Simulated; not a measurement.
# Ga4AsP3: properties of a relaxed candidate

This session takes a relaxed cell of Ga4AsP3 and sets out to compute bands, density of states and charges, tighten the relaxation, compute its phonons and get its elastic tensor.

Program: an electronic-structure code. Level of theory: DFT PBE, scalar-relativistic, plane waves, PAW. These are calculated values, not measurements.

1 further run of the same task is left out (set aside as unsound or not needed).

## Step 1: The starting structure

Symmetry: P-4m2, No. 115, tetragonal system. Conventional cell: a = 3.935 Å, b = 3.935 Å, c = 11.130 Å, α = 90.00°, β = 90.00°, γ = 90.00°. Ga (site symmetry 2mm) is surrounded by 2 P at 2.39 Å and 2 As at 2.46 Å. Ga (site symmetry 2mm) has 4 P at 2.39 to 2.40 Å as nearest neighbours. P (site symmetry -4m2) is surrounded by 4 Ga at 2.39 Å. P (site symmetry 2mm) is surrounded by 4 Ga at 2.39 to 2.40 Å. Around As (site symmetry -4m2) lie 4 Ga at 2.46 Å.

Coordinates:

```xyz
8
Lattice="3.9347 0.0000 0.0000 0.0000 3.9347 0.0000 0.0000 0.0000 11.1296" Properties=species:S:1:pos:R:3 pbc="T T T"
Ga    1.9673    0.0000    7.0343
Ga    0.0000    1.9673    9.7655
Ga    1.9673    0.0000    1.3641
Ga    0.0000    1.9673    4.0953
P     0.0000    0.0000    0.0000
P     1.9673    1.9673    2.7306
P     1.9673    1.9673    8.3990
As    0.0000    0.0000    5.5648
```

It is the end of an earlier relaxation with the same method, from a generated guess; it needn't be the stable form of this composition. At a tolerance of 0.02 Å it has space group P-4m2 (No. 115); it has 21.54 Å³/atom, an uncorrected energy of -0.41 eV/atom over the elements.

## Step 2: Static run: bands, density of states and charges

Contents of input.yaml:

```yaml
crystal:
  lattice:
    - [3.9346742964, 0.0, 0.0]
    - [0.0, 3.9346742964, 0.0]
    - [0.0, 0.0, 11.129601924]
  atoms:
    - { symbol: Ga, position: [0.5, 0.0, 0.6320364258] }
    - { symbol: Ga, position: [0.0, 0.5, 0.8774326055] }
    - { symbol: Ga, position: [0.5, 0.0, 0.1225673945] }
    - { symbol: Ga, position: [0.0, 0.5, 0.3679635742] }
    - { symbol: P, position: [0.0, 0.0, 0.0] }
    - { symbol: P, position: [0.5, 0.5, 0.2453419962] }
    - { symbol: P, position: [0.5, 0.5, 0.7546580038] }
    - { symbol: As, position: [0.0, 0.0, 0.5] }
basis:
  ecutwfc: 420
kpoints:
  mp_grid: { grid: [8, 8, 4] }
  band_path:
    path:
      - [[0.0, 0.0, 0.0], [0.0, 0.5, 0.0], [0.5, 0.5, 0.0], [0.0, 0.0, 0.0], [0.0, 0.0, 0.5], [0.0, 0.5, 0.5], [0.5, 0.5, 0.5], [0.0, 0.0, 0.5]]
      - [[0.0, 0.5, 0.0], [0.0, 0.5, 0.5]]
      - [[0.5, 0.5, 0.0], [0.5, 0.5, 0.5]]
    npoints: 14
hamiltonian:
  xc: pbe
scf:
  occupations: { method: gaussian, width: 0.02 }
  n_extra_bands: 20
output:
  forces: true
  stress: true
  eigenvalues: true
  populations: true
  dos: { projected: true, de: 0.02, nscf_kmesh: { grid: [12, 12, 6] } }
  bader: true
  write_density: true
  write_potential: true
  elf: true
  volumetric_format: npy
```

The run is started by

```
dft run input.yaml --threads 1 --pin off --max-ram 2560MiB --backend cpu --events-out ev --progress --plain --runs-dir out
```

What it wrote:

```text
Warning: RAYON_NUM_THREADS=1 ignored (pool sized by the plan → 1); use --threads N
scf.n_extra_bands = 20 over 41 filled bands (N_el = 82.0): the run solves 61 bands
Engine: dft, x86_64-unknown-linux-gnu
Pseudopotentials: kind: paw
Pseudopotential: Ga, paw, valence charge 13, recommended cutoff 420 eV (normal), Ga.paw
Pseudopotential: P, paw, valence charge 5, recommended cutoff 420 eV (normal), P.paw
Pseudopotential: As, paw, valence charge 15, recommended cutoff 420 eV (normal), As.paw
Functional definition: PBE
  parameter kappa = 0.804
  parameter beta = 0.06672455060314922
  exchange = pbe_x(kappa = kappa, mu = beta*pi^2/3)
  correlation = pbe_c(beta = beta)
Crystal: 8 atoms, lattice volume = 172.305 Å³
Basis set: ecut = 420 eV, 3413 PW (Γ), exchange–correlation on 54×54×150 points (8 copies of the dense FFT grid, shifted against one another)
Bands: 61, of which v1, the nominal top of the filled ones, is band 41 counted from 1 (40 counted from 0)
Symmetry: 8 space group operations
Space group: P-4m2 (ITA 115), of the structure as read, at distance tolerance 5.6e-5 Å
k-points: 45 of 256 (time reversal used)
Non-local potential: Ga, projectors of the file, l = 0: 2, l = 1: 2, l = 2: 3, l = 3: 1
Non-local potential: P, projectors of the file, l = 0: 2, l = 1: 2, l = 2: 2
Non-local potential: As, projectors of the file, l = 0: 2, l = 1: 2, l = 2: 3, l = 3: 1
PAW form: soft (Blöchl's): semilocal exchange-correlation on the pseudo side does not see the compensation charge
PAW one-centre angular grid: Ga, 590 points (default); XC on 64 Gauss nodes
PAW one-centre angular grid: P, 110 points (default); XC on 64 Gauss nodes
PAW one-centre angular grid: As, 590 points (default); XC on 64 Gauss nodes
Initial density: superposition of atomic densities (neutral atoms: chi_scale 0, normalization atom), corrected by the library's trained network
Initial wavefunctions: pseudopotential atomic-orbital guess
Functional: x = pbe(κ = 0.804, μ = 0.2195149727645171), c = pbe(β = 0.06672455060314922)
SCF iter   1: F=—  HF=-22258.490341 eV  |F-HF|=—  |Δ(HF+E_count)|=         —  Δρ=1.60e-3  dr2=7.25e-3  ethr=1.77e-3  ⟨swp⟩=6.8  Hψ=12458  notcnv=0  defer=87
preconditioner: auto → Resta (q_TF=auto, 2.411 Å⁻¹)  ε∞=3.2  [insulator: Δε(μ)=1.161 eV  Ē_g=16.184 eV  σ=0.020 eV  W_gap=1.00  n_scr=48 (ndim 8)  ℏωp=24.0 eV  f_vac=0.032  D(μ)=0.00/eV (n_scr^D=0)  ε∞_Penn≈3.2]
SCF iter   2: F=—  HF=-22258.484698 eV  |F-HF|=—  |Δ(HF+E_count)|=   5.64e-3  Δρ=1.04e-3  dr2=1.94e-3  ethr=8.84e-6  ⟨swp⟩=2.4  Hψ=5135  notcnv=0  defer=650
SCF iter   3: F=—  HF=-22258.484482 eV  |F-HF|=—  |Δ(HF+E_count)|=   2.16e-4  Δρ=4.22e-4  dr2=5.31e-4  ethr=2.36e-6  ⟨swp⟩=2.0  Hψ=3376  notcnv=0  defer=650
SCF iter   4: F=—  HF=-22258.484649 eV  |F-HF|=—  |Δ(HF+E_count)|=   1.67e-4  Δρ=1.79e-4  dr2=6.09e-5  ethr=6.47e-7  ⟨swp⟩=2.0  Hψ=2815  notcnv=0  defer=650
SCF iter   5: F=—  HF=-22258.484721 eV  |F-HF|=—  |Δ(HF+E_count)|=   7.16e-5  Δρ=4.25e-5  dr2=4.67e-6  ethr=7.42e-8  ⟨swp⟩=2.0  Hψ=3715  notcnv=0  defer=650
SCF iter   6: F=—  HF=-22258.484729 eV  |F-HF|=—  |Δ(HF+E_count)|=   8.43e-6  Δρ=1.62e-5  dr2=1.34e-6  ethr=5.70e-9  ⟨swp⟩=2.4  Hψ=3745  notcnv=0  defer=650
SCF iter   7: F=-22258.484729 eV  HF=-22258.484729 eV  |F-HF|=5.40e-9  |Δ(HF+E_count)|=   1.35e-7  Δρ=6.76e-6  dr2=8.68e-8  ethr=1.22e-10  ⟨swp⟩=15.3  Hψ=23126  notcnv=0
SCF 1 converged in 7 iterations: F = -22258.484729 eV  dr2 = 8.68e-8
NSCF: frozen V_eff on 129 k-points
NSCF: frozen V_eff on 112 k-points
SCF converged after 7 iterations
Free energy (F): -22258.484729 eV
Harris-Foulkes:  -22258.484729 eV  (|F-HF|=5.40e-9)
Internal energy: -22258.484729 eV  (E = F + TS)
E sigma→0 (E₀):  -22258.484729 eV
Fermi energy:    7.573262 eV
--- Per-component energies (eV) ---
  E_band       = -519.539365
  E_kinetic    = 774.189286
  E_local      = -11214.248221  (includes V_loc(G=0)·N_el)
  E_nonlocal   = 1130.666625
  E_hartree    = 5359.878869
  E_xc         = -538.681241
  E_vxc        = -491.766384  (∫ρ·V_xc dr)
  E_paw        = -11500.170478  (= ΣΔE_a)
  E_vpaw       = -1438.114175  (= ΣTr[D̂ρ^β])
  E_aug_tail   = -0.000415  (compensation charges beyond the density's cutoff)
  E_ewald      = -6270.119154
  E_smearing   = -0.000000  (= −TS)
  E_closure    = -0.000000  (closes the sum)
  Σ components = -22258.484729   (vs F -22258.484729, Δ=0.00e0)
--- Forces (eV/Å), atoms counted from 1 ---
  atom   1  Ga    -0.00000000     0.00000000     0.00053715
  atom   2  Ga    -0.00000000     0.00000000     0.00020866
  atom   3  Ga    -0.00000000     0.00000000    -0.00020866
  atom   4  Ga    -0.00000000     0.00000000    -0.00053715
  atom   5  P      0.00000000     0.00000000     0.00000000
  atom   6  P      0.00000000     0.00000000     0.00017116
  atom   7  P      0.00000000     0.00000000    -0.00017116
  atom   8  As     0.00000000     0.00000000     0.00000000
  max |Σ_I F_I| component: 5.42e-18 eV/Å
--- Stress (GPa, compression-positive) ---
       -0.003135       0.000000      -0.000000
        0.000000      -0.003135       0.000000
       -0.000000       0.000000       0.001682
  P = ⅓ Tr σ = -0.0015 GPa (-0.015 kbar)
--- Band table (eV; the first three rows and the last of 45) ---
  k-point 0: bands = ["-27.8650", "-27.8650", "-27.8593", "-27.8585", "-27.8495", "-7.7005", "-7.6542", "-7.6416", "-7.6028", "-7.6028", "-7.5868", "-7.5749", "-7.5749", "-7.5509", "-7.5509", "-7.5505", "-7.5343", "-7.5272", "-7.5272", "-7.5174", "-7.5075", "-7.5034", "-7.4938", "-7.4851", "-7.4803", "-5.3521", "-4.4448", "-4.3224", "-2.6444", "0.3456", "3.1489", "3.2427", "4.3462", "4.3462", "5.2127", "5.2127", "5.4921", "5.4921", "6.9456", "6.9907", "6.9907", "8.1556", "8.6164", "8.6688", "9.0181", "9.2738", "10.4012", "10.5347", "10.8066", "10.8066", "10.8951", "13.5039", "13.5039", "13.6076", "13.6076", "14.4291", "14.6182", "15.2876", "16.5318", "16.7076", "17.1561"]
  k-point 1: bands = ["-27.8650", "-27.8650", "-27.8593", "-27.8585", "-27.8495", "-7.6987", "-7.6651", "-7.6284", "-7.6023", "-7.6023", "-7.5911", "-7.5769", "-7.5769", "-7.5503", "-7.5485", "-7.5485", "-7.5346", "-7.5282", "-7.5282", "-7.5174", "-7.5075", "-7.5031", "-7.4938", "-7.4849", "-7.4804", "-5.2898", "-4.7946", "-3.8908", "-2.8579", "0.6341", "2.2168", "4.2203", "4.3990", "4.3990", "4.9410", "4.9410", "5.8417", "5.8417", "6.2902", "6.8168", "6.8168", "8.5186", "8.7109", "8.7923", "9.0262", "9.5443", "10.0010", "10.5176", "10.7011", "11.0611", "11.0611", "12.5766", "12.5766", "14.3562", "14.5948", "14.5948", "15.3543", "15.6202", "16.0902", "16.5607", "16.6445"]
  k-point 2: bands = ["-27.8650", "-27.8650", "-27.8593", "-27.8585", "-27.8495", "-7.6963", "-7.6721", "-7.6171", "-7.6017", "-7.6017", "-7.5980", "-7.5787", "-7.5787", "-7.5501", "-7.5462", "-7.5462", "-7.5350", "-7.5294", "-7.5294", "-7.5173", "-7.5076", "-7.5029", "-7.4938", "-7.4847", "-7.4805", "-5.1372", "-5.0623", "-3.4455", "-3.2507", "1.3159", "1.3433", "4.4899", "4.4899", "4.7425", "4.7425", "5.2043", "5.3285", "6.2088", "6.2088", "6.5164", "6.5164", "8.5231", "8.6030", "9.3785", "9.4535", "9.4774", "9.7978", "10.2613", "10.3925", "11.6702", "11.6702", "11.7510", "11.7510", "15.0111", "15.0499", "15.5818", "15.5818", "15.7306", "15.7306", "16.2692", "16.4020"]
  k-point 44: bands = ["-27.8654", "-27.8654", "-27.8574", "-27.8566", "-27.8503", "-7.7057", "-7.6914", "-7.6839", "-7.6752", "-7.5646", "-7.5554", "-7.5554", "-7.5440", "-7.5440", "-7.5412", "-7.5402", "-7.5350", "-7.5227", "-7.5227", "-7.5193", "-7.5193", "-7.5017", "-7.5017", "-7.4771", "-7.4771", "-2.8705", "-2.5412", "-2.5384", "-2.5271", "0.3539", "0.3539", "0.5003", "0.5003", "3.8844", "3.8844", "3.9344", "3.9513", "3.9939", "3.9939", "4.0335", "4.1481", "9.5037", "9.6854", "9.7328", "9.8226", "9.8226", "9.8407", "9.8407", "9.8982", "15.0524", "15.1948", "15.1948", "15.2431", "15.2945", "15.2945", "15.3702", "15.4077", "17.7605", "17.7605", "18.1853", "18.1853"]
--- Löwdin populations: 8 sites ---
  site symbol       q [e]
     0     Ga     12.9430
     1     Ga     12.9426
     2     Ga     12.9426
     3     Ga     12.9430
     4      P      5.0087
     5      P      5.0059
     6      P      5.0059
     7     As     15.0191
  spilling = 0.002308 (of n_electrons = 82.000000)
--- Bader charges: 8 sites ---
  site symbol  charge [e]  shift [e]
     0     Ga      0.7621     0.0007
     1     Ga      0.8363     0.0009
     2     Ga      0.8363     0.0009
     3     Ga      0.7621     0.0007
     4      P     -0.8373     0.0009
     5      P     -0.8336     0.0009
     6      P     -0.8336     0.0009
     7     As     -0.6923     0.0005
  estimated error of the sums over rays = 4.7e-4 e
```

Wall time 3 min (1 thread of Intel Xeon 6975P-C (Granite Rapids), shared host); peak memory 1 GiB.

Per atom:

```csv
atom,Löwdin electrons,Bader charge (e),Bader volume (Å³)
Ga1,12.94,+0.76,16.5
Ga2,12.94,+0.84,15.9
Ga3,12.94,+0.84,15.9
Ga4,12.94,+0.76,16.5
P5,5.01,-0.84,26.4
P6,5.01,-0.83,26.4
P7,5.01,-0.83,26.4
As8,15.02,-0.69,28.2
```

The Löwdin counts miss 0.19 of the 82 electrons, which the atomic orbitals do not span, so they are no charges.

bands.tsv at the labelled points (eV, zero at the valence-band top; the bands nearest the gap):

```
point  band 38  band 39  band 40  band 41  band 42  band 43  band 44  band 45
    Γ    -1.50    -0.05     0.00     0.00     1.17     1.63     1.68     2.03
    X    -1.27    -1.12    -1.10    -0.68     1.34     1.37     2.83     3.05
    M    -2.66    -2.59    -2.59    -2.52     1.50     1.77     1.77     1.77
    Γ    -1.50    -0.05     0.00     0.00     1.17     1.63     1.68     2.03
    Z    -0.78    -0.78    -0.47    -0.47     1.53     1.61     2.39     2.46
    R    -1.31    -1.31    -1.29    -0.69     2.28     2.31     2.33     2.49
    A    -3.00    -3.00    -2.96    -2.84     2.51     2.70     2.74     2.83
    Z    -0.78    -0.78    -0.47    -0.47     1.53     1.61     2.39     2.46
    X    -1.27    -1.12    -1.10    -0.68     1.34     1.37     2.83     3.05
    R    -1.31    -1.31    -1.29    -0.69     2.28     2.31     2.33     2.49
    M    -2.66    -2.59    -2.59    -2.52     1.50     1.77     1.77     1.77
    A    -3.00    -3.00    -2.96    -2.84     2.51     2.70     2.74     2.83
```

Highest filled and lowest empty level along the path:

```
distance (1/Å)  highest filled (eV)  lowest empty (eV)
          0.00                 0.00               1.17
          0.23                -0.07               1.80
          0.46                -0.31               2.15
          0.68                -0.64               1.48
          0.91                -1.00               1.69
          1.14                -1.68               2.89
          1.37                -2.51               1.91
          1.60                -2.52               1.50
          1.92                -2.05               1.65
          2.24                -1.04               2.35
          2.56                -0.24               1.90
          2.77                -0.02               1.24
          2.85                -0.13               1.53
          2.93                -0.32               1.52
          3.01                -0.47               1.53
          3.24                -0.43               1.94
          3.46                -0.48               1.72
          3.69                -0.63               2.05
          3.92                -0.92               2.49
          4.15                -1.75               2.34
          4.38                -2.30               2.12
          4.61                -2.84               2.51
          4.93                -2.12               2.17
          5.25                -0.88               3.06
          5.57                -0.26               1.94
          5.75                -0.68               1.35
          5.84                -0.68               1.54
          5.92                -0.69               1.88
          6.00                -0.69               2.22
          6.06                -2.53               1.53
          6.14                -2.62               1.73
          6.22                -2.75               2.10
          6.30                -2.84               2.51
```

States per cell in windows of 1 eV, from dos.tsv and pdos.tsv (zero at the valence-band top):

```csv
from,to,total,Ga 4s,Ga 4p,P 3s,P 3p,As 4p
-6,-5,2.41,0.83,0.25,0.20,0.76,0.28
-5,-4,1.06,0.29,0.12,0.12,0.38,0.10
-4,-3,3.84,0.22,1.22,0.10,1.78,0.44
-3,-2,5.92,0.20,1.82,0.08,2.90,0.83
-2,-1,5.34,0.09,1.41,0.04,2.78,0.94
-1,0,1.81,0.02,0.37,0.01,0.83,0.55
0,1,0.00,0.00,0.00,0.00,0.00,0.00
1,2,0.79,0.20,0.24,0.11,0.12,0.03
2,3,5.82,1.37,1.60,0.54,1.20,0.34
3,4,3.79,0.61,1.26,0.31,0.76,0.26
4,5,6.06,0.35,3.07,0.22,1.00,0.35
5,6,5.61,0.24,2.56,0.13,0.96,0.34
6,7,3.83,0.12,1.61,0.14,0.56,0.24
```

Below -6 eV lie 62 or so more states.

Density in a lattice plane of the grid's cell (edges 3.93 and 11.13 Å, at 0.000 of the third edge), which holds Ga and P and As.

Ten even steps from ' ' (0.02 e/Å³) to '@' (33.88 e/Å³):
```
                
                
                
                
                
                
      ..@@..    
        ==      
..              
@@::          ::
..              
                
                
                
                
                
        **      
      ..%%..    
                
                
```
Columns run along the first of these edges and rows up along the second, over one cell in 8 and 20 even steps from the bottom left corner. Atoms in the plane (fractional): Ga at (0.50, 0.63), Ga at (0.50, 0.12), P at (0.00, 0.00), As at (0.00, 0.50).

ELF in the same plane.

Values, 12 rows by 6 columns:
```
0.78 0.65 0.19 0.02 0.19 0.65
0.13 0.06 0.02 0.02 0.02 0.06
0.01 0.04 0.18 0.26 0.18 0.04
0.15 0.25 0.23 0.03 0.23 0.25
0.63 0.74 0.31 0.11 0.31 0.74
0.30 0.54 0.62 0.23 0.62 0.54
0.63 0.58 0.22 0.02 0.22 0.58
0.15 0.07 0.02 0.02 0.02 0.07
0.01 0.03 0.14 0.22 0.14 0.03
0.13 0.22 0.24 0.09 0.24 0.22
0.78 0.82 0.27 0.05 0.27 0.82
0.01 0.67 0.66 0.26 0.66 0.67
```
Columns run along the first of these edges and rows up along the second, over one cell in 6 and 12 even steps from the bottom left corner. Atoms in the plane (fractional): Ga at (0.50, 0.63), Ga at (0.50, 0.12), P at (0.00, 0.00), As at (0.00, 0.50).

Both are smooth fields of the valence electrons: close to the nuclei they are not physical.

Outside the cores ELF peaks at 0.91 on the P–Ga line, 0.9 Å from P; 0.78 on the As–Ga line, 1.1 Å from As.

## Step 3: Changed: dispersion d3bj, mixing.algorithm broyden, mixing.beta 0.3, chi_scale 0.3

Contents of input.yaml:

```yaml
crystal:
  lattice:
    - [3.9346742964, 0.0, 0.0]
    - [0.0, 3.9346742964, 0.0]
    - [0.0, 0.0, 11.129601924]
  atoms:
    - { symbol: Ga, position: [0.5, 0.0, 0.6320364258] }
    - { symbol: Ga, position: [0.0, 0.5, 0.8774326055] }
    - { symbol: Ga, position: [0.5, 0.0, 0.1225673945] }
    - { symbol: Ga, position: [0.0, 0.5, 0.3679635742] }
    - { symbol: P, position: [0.0, 0.0, 0.0] }
    - { symbol: P, position: [0.5, 0.5, 0.2453419962] }
    - { symbol: P, position: [0.5, 0.5, 0.7546580038] }
    - { symbol: As, position: [0.0, 0.0, 0.5] }
basis:
  ecutwfc: 420
kpoints:
  mp_grid: { grid: [8, 8, 4] }
hamiltonian:
  xc: pbe
  dispersion: d3bj
scf:
  occupations: { method: gaussian, width: 0.02 }
  mixing: { algorithm: broyden, beta: 0.3 }
  initial_density: { chi_scale: 0.3 }
output:
  forces: true
  eigenvalues: true
  stress: true
```

The run is started by

```
dft run input.yaml --threads 1 --pin off --max-ram 2560MiB --backend cpu --events-out ev --progress --plain --runs-dir out
```

What it wrote, shortened:

```text
Warning: RAYON_NUM_THREADS=1 ignored (pool sized by the plan → 1); use --threads N
[...]
[... 5 set-up lines as earlier in the session ...]
[...]
Crystal: 8 atoms, lattice volume = 172.305 Å³
[...]
  atom   5  P      0.00000000     0.00000000     0.00000000
  atom   6  P      0.00000000     0.00000000    -0.00352256
  atom   7  P      0.00000000     0.00000000     0.00352256
  atom   8  As     0.00000000     0.00000000     0.00000000
[...]
--- Stress (GPa, compression-positive) ---
       -2.496062       0.000000      -0.000000
        0.000000      -2.496062       0.000000
       -0.000000       0.000000      -2.493273
  P = ⅓ Tr σ = -2.4951 GPa (-24.951 kbar)
--- Band table (eV; the first three rows and the last of 45) ---
[...]
```

Wall time 28 s (1 thread of Intel Xeon 6975P-C (Granite Rapids), shared host); peak memory 0.57 GiB.

```csv
run,ending,energy change,pressure (GPa),gap (eV),force (eV/Å),cycles,time
step 2,converged,0,0.0,1.16,0.00,7,3 min
variant,converged,-307.2 meV/atom (offset of the dispersion model),-2.5,1.16,0.00,13,28 s
```

Changing the dispersion term, mixing and start moves the energy by -307.2 meV/atom, and the pressure goes from 0.0 to -2.5 GPa. The dispersion term adds attraction between atoms and pulls the pressure down.

## Step 4: Tight relaxation for the response runs, on the response runs' mesh and smearing

Contents of input.yaml:

```yaml
crystal:
  lattice:
    - [3.9346742964, 0.0, 0.0]
    - [0.0, 3.9346742964, 0.0]
    - [0.0, 0.0, 11.129601924]
  atoms:
    - { symbol: Ga, position: [0.5, 0.0, 0.6320364258] }
    - { symbol: Ga, position: [0.0, 0.5, 0.8774326055] }
    - { symbol: Ga, position: [0.5, 0.0, 0.1225673945] }
    - { symbol: Ga, position: [0.0, 0.5, 0.3679635742] }
    - { symbol: P, position: [0.0, 0.0, 0.0] }
    - { symbol: P, position: [0.5, 0.5, 0.2453419962] }
    - { symbol: P, position: [0.5, 0.5, 0.7546580038] }
    - { symbol: As, position: [0.0, 0.0, 0.5] }
basis:
  ecutwfc: 420
kpoints:
  mp_grid: { grid: [8, 8, 4] }
hamiltonian:
  xc: pbe
scf:
  occupations: { method: fixed }
output:
  forces: true
  stress: true
  eigenvalues: true
relax:
  adjacent_minimum: "off"
  f_tol: 0.001
  max_steps: 60
  cell: { stress_tol: 0.01 }
```

The run is started by

```
dft run input.yaml --threads 1 --pin off --max-ram 2560MiB --backend cpu --events-out ev --progress --plain --runs-dir out
```

What it wrote, shortened:

```text
Warning: RAYON_NUM_THREADS=1 ignored (pool sized by the plan → 1); use --threads N
[...]
[... 5 set-up lines as earlier in the session ...]
[...]
Crystal: 8 atoms, lattice volume = 172.305 Å³
[...]
  cell:  # Å, volume = 172.3047 Å³
    - [3.9346742964, 0.0, 0.0]
    - [0.0, 3.9346742964, 0.0]
    - [0.0, 0.0, 11.129601924]
  atoms:
    - { symbol: Ga, position: [0.5, 0.0, 0.6320364258] }
    - { symbol: Ga, position: [0.0, 0.5, 0.8774326055] }
    - { symbol: Ga, position: [0.5, 0.0, 0.12256739450000001] }
    - { symbol: Ga, position: [0.0, 0.5, 0.3679635741999999] }
    - { symbol: P, position: [0.0, 0.0, 0.0] }
    - { symbol: P, position: [0.5, 0.5, 0.2453419962] }
    - { symbol: P, position: [0.5, 0.5, 0.7546580038000001] }
    - { symbol: As, position: [0.0, 0.0, 0.5] }
```

Run time: 48 s. Hardware: 1 thread of Intel Xeon 6975P-C (Granite Rapids), shared host; peak memory 0.6 GiB.

The steps of the relaxation:

```
step  energy from step 1 (eV/cell)  largest force component (eV/Å)  pressure (GPa)  volume (Å³)
   1                        0.0000                          0.0005            0.00       172.30
   2                        0.0000                          0.0005            0.00       172.30
```

Step 1 is the start. Step 2 repeats the geometry before it on a plane-wave basis chosen anew for that cell, so its energy need not be comparable with the rows above.

|  | before | after | change |
| --- | --- | --- | --- |
| a (Å) | 3.935 | 3.935 | 0.0 % |
| b (Å) | 3.935 | 3.935 | 0.0 % |
| c (Å) | 11.130 | 11.130 | 0.0 % |
| volume (Å³/atom) | 21.54 | 21.54 | 0.0 % |
| shortest distance (Å) | 2.394 | 2.394 | 0.0 % |
| space group (0.01 Å) | P-4m2 | P-4m2 | same |

Forces and stress were held to the start's 8 operations: a distortion of lower symmetry was not tested.

[end of part 1 of 3]
